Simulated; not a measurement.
# CdGeAs2 (I-42d): equation of state with a fit from a Python script

Where is the equilibrium volume of CdGeAs2 (I-42d), and how stiff is it? A script is to give an equation of state with a fit; the system is CdGeAs2 (I-42d).

Program: an electronic-structure code, driven from Python. Level of theory: DFT PBEsol+D3(BJ) with three-body term, plane waves, PAW. These are calculated values, not measurements.

### 1 Starting point

Symmetry: I-42d, No. 122, tetragonal system. Conventional cell: a = 5.978 Å, b = 5.978 Å, c = 11.329 Å, α = 90.00°, β = 90.00°, γ = 90.00°. Cd (site symmetry -4) is surrounded by 4 As at 2.65 Å. Ge (site symmetry -4) is surrounded by 4 As at 2.45 Å. As (site symmetry 2) has 2 Ge at 2.45 Å and 2 Cd at 2.65 Å in its first shell of neighbours.

The script holds or builds the structure itself.

### 2 The script

Contents of cdgeas2.py:

```python
# -*- coding: utf-8 -*-
import dft
import numpy as np
from scipy.optimize import curve_fit

VECTORS = np.array([
    [-2.98887456, 2.98887456, 5.66429668],
    [2.98887456, -2.98887456, 5.66429668],
    [2.98887456, 2.98887456, -5.66429668],
])
SITES = [
    ("Cd", (0.25, 0.75, 0.5)),
    ("Cd", (0.5, 0.5, 0.0)),
    ("Ge", (0.0, 0.0, 0.0)),
    ("Ge", (0.75, 0.25, 0.5)),
    ("As", (0.875, 0.34621757, 0.97121757)),
    ("As", (0.65378243, 0.625, 0.52878243)),
    ("As", (0.375, 0.90378243, 0.02878243)),
    ("As", (0.09621757, 0.125, 0.47121757)),
]


def crystal_on(cell):
    crystal = dft.Crystal(lattice=dft.Lattice.of(cell))
    for symbol, position in SITES:
        crystal = crystal.atom(symbol, position)
    return crystal

def vinet(v, e0, v0, b0, b1):
    eta = (v / v0) ** (1 / 3)
    return e0 + 2 * b0 * v0 / (b1 - 1) ** 2 * (2 - (5 + 3 * b1 * (eta - 1) - 3 * eta) * np.exp(-1.5 * (b1 - 1) * (eta - 1)))


def main():
    volumes, energies = [], []
    for scale in np.linspace(0.88, 1.12, 7):
        cell = VECTORS * scale ** (1 / 3)
        setup = (
            crystal_on(cell).calculation()
            .functional(dft.Functional.PBESOL, dispersion="d3bjatm")
            .basis(510)
            .occupations("fermi_dirac", width=0.01)
            .kpoints(6, 6, 6)
        )
        r = setup.run(threads=1).report
        volumes.append(abs(np.linalg.det(cell)) / len(SITES))
        energies.append(r["free_energy_ev"] / len(SITES))
        print(f"V = {volumes[-1]:8.4f} A^3/atom  F = {energies[-1]:.5f} eV/atom")

    guess = (min(energies), volumes[int(np.argmin(energies))], 0.5, 4.5)
    (e0, v0, b0, b1), _ = curve_fit(vinet, np.array(volumes), np.array(energies), p0=guess, maxfev=20000)
    print(f"Vinet fit: V0 = {v0:.4f} A^3/atom, B0 = {160.21766 * b0:.1f} GPa, B1 = {b1:.2f}")
    print("largest residual", round(1000 * float(np.abs(vinet(np.array(volumes), e0, v0, b0, b1) - energies).max()), 3), "meV/atom")


if __name__ == "__main__":
    main()
```

### 3 What the engine is handed

The package turns the script's settings into the engine's input (first run):

```yaml
crystal:
  lattice:
    - [-2.8641905834107586, 2.8641905834107586, 5.42800471776936]
    - [2.8641905834107586, -2.8641905834107586, 5.42800471776936]
    - [2.8641905834107586, 2.8641905834107586, -5.42800471776936]
  atoms:
    - { symbol: Cd, position: [0.25, 0.75, 0.5] }
    - { symbol: Cd, position: [0.5, 0.5, 0.0] }
    - { symbol: Ge, position: [0.0, 0.0, 0.0] }
    - { symbol: Ge, position: [0.75, 0.25, 0.5] }
    - { symbol: As, position: [0.875, 0.34621757, 0.97121757] }
    - { symbol: As, position: [0.65378243, 0.625, 0.52878243] }
    - { symbol: As, position: [0.375, 0.90378243, 0.02878243] }
    - { symbol: As, position: [0.09621757, 0.125, 0.47121757] }
basis:
  ecutwfc: 510.0
kpoints:
  mp_grid:
    grid: [6, 6, 6]
hamiltonian:
  xc: pbesol
  dispersion: d3bjatm
scf:
  occupations:
    method: fermi_dirac
    width: 0.01
```

### 4 The run

Run with:

```bash
$ python cdgeas2.py
```

Output:

```text
V =  22.2646 A^3/atom  F = -5516.21250 eV/atom
V =  23.2766 A^3/atom  F = -5516.24389 eV/atom
V =  24.2886 A^3/atom  F = -5516.25338 eV/atom
V =  25.3006 A^3/atom  F = -5516.24555 eV/atom
V =  26.3127 A^3/atom  F = -5516.22394 eV/atom
V =  27.3247 A^3/atom  F = -5516.19148 eV/atom
V =  28.3367 A^3/atom  F = -5516.15050 eV/atom
Vinet fit: V0 = 24.2985 A^3/atom, B0 = 65.6 GPa, B1 = 4.55
largest residual 0.013 meV/atom
```

Run time: 6.3 min. Hardware: 1 thread of Arm Neoverse V1, shared host; peak memory 0.89 GiB.

### 5 Inputs of later runs

The engine's inputs for some of the other runs:

Run 2, against run 1:

```diff
@@ -3,3 +3,3 @@
-    - [-2.8641905834107586, 2.8641905834107586, 5.42800471776936]
-    - [2.8641905834107586, -2.8641905834107586, 5.42800471776936]
-    - [2.8641905834107586, 2.8641905834107586, -5.42800471776936]
+    - [-2.9069460000258, 2.9069460000258, 5.5090316593565625]
+    - [2.9069460000258, -2.9069460000258, 5.5090316593565625]
+    - [2.9069460000258, 2.9069460000258, -5.5090316593565625]
```

Run 6, against run 1:

```diff
@@ -3,3 +3,3 @@
-    - [-2.8641905834107586, 2.8641905834107586, 5.42800471776936]
-    - [2.8641905834107586, -2.8641905834107586, 5.42800471776936]
-    - [2.8641905834107586, 2.8641905834107586, -5.42800471776936]
+    - [-3.066542163140338, 3.066542163140338, 5.811486646584402]
+    - [3.066542163140338, -3.066542163140338, 5.811486646584402]
+    - [3.066542163140338, 3.066542163140338, -5.811486646584402]
```

Run 7, against run 1:

```diff
@@ -3,3 +3,3 @@
-    - [-2.8641905834107586, 2.8641905834107586, 5.42800471776936]
-    - [2.8641905834107586, -2.8641905834107586, 5.42800471776936]
-    - [2.8641905834107586, 2.8641905834107586, -5.42800471776936]
+    - [-3.1039427047945627, 3.1039427047945627, 5.882365420406957]
+    - [3.1039427047945627, -3.1039427047945627, 5.882365420406957]
+    - [3.1039427047945627, 3.1039427047945627, -5.882365420406957]
```

### 6 Run by run

One row for each of the 7 runs:

| run | volume (Å³/atom) | energy from run 3 (meV/atom) | SCF cycles | CPU time (s) |
| --- | --- | --- | --- | --- |
| 1 | 22.265 | 40.88 | 8 | 50 |
| 2 | 23.277 | 9.49 | 7 | 45 |
| 3 | 24.289 | 0.00 | 7 | 49 |
| 4 | 25.301 | 7.83 | 8 | 58 |
| 5 | 26.313 | 29.43 | 8 | 60 |
| 6 | 27.325 | 61.90 | 8 | 55 |
| 7 | 28.337 | 102.88 | 8 | 60 |

### 7 Outcome

| quantity | value |
| --- | --- |
| runs compared | 7 |
| range of energy | 102.88 meV/atom |
| lowest point, volume (Å³/atom) | 24.289 |
| equilibrium volume (fit) | 24.30 Å³/atom |
| bulk modulus (fit) | 65 GPa |

In words: A third-order Birch-Murnaghan fit through the 7 points (the script's own form differs a little) has its minimum at 24.30 Å³ an atom, 4.0 % below the typed cell, with a bulk modulus of 65 GPa and dB/dP = 4.6. From that minimum the energy rises by 40.9 meV an atom on the compressed side and 102.9 meV on the expanded side. What to keep in mind:
- Shape and fractional positions are held along the curve, so the bulk modulus is an upper value where they are free to relax.
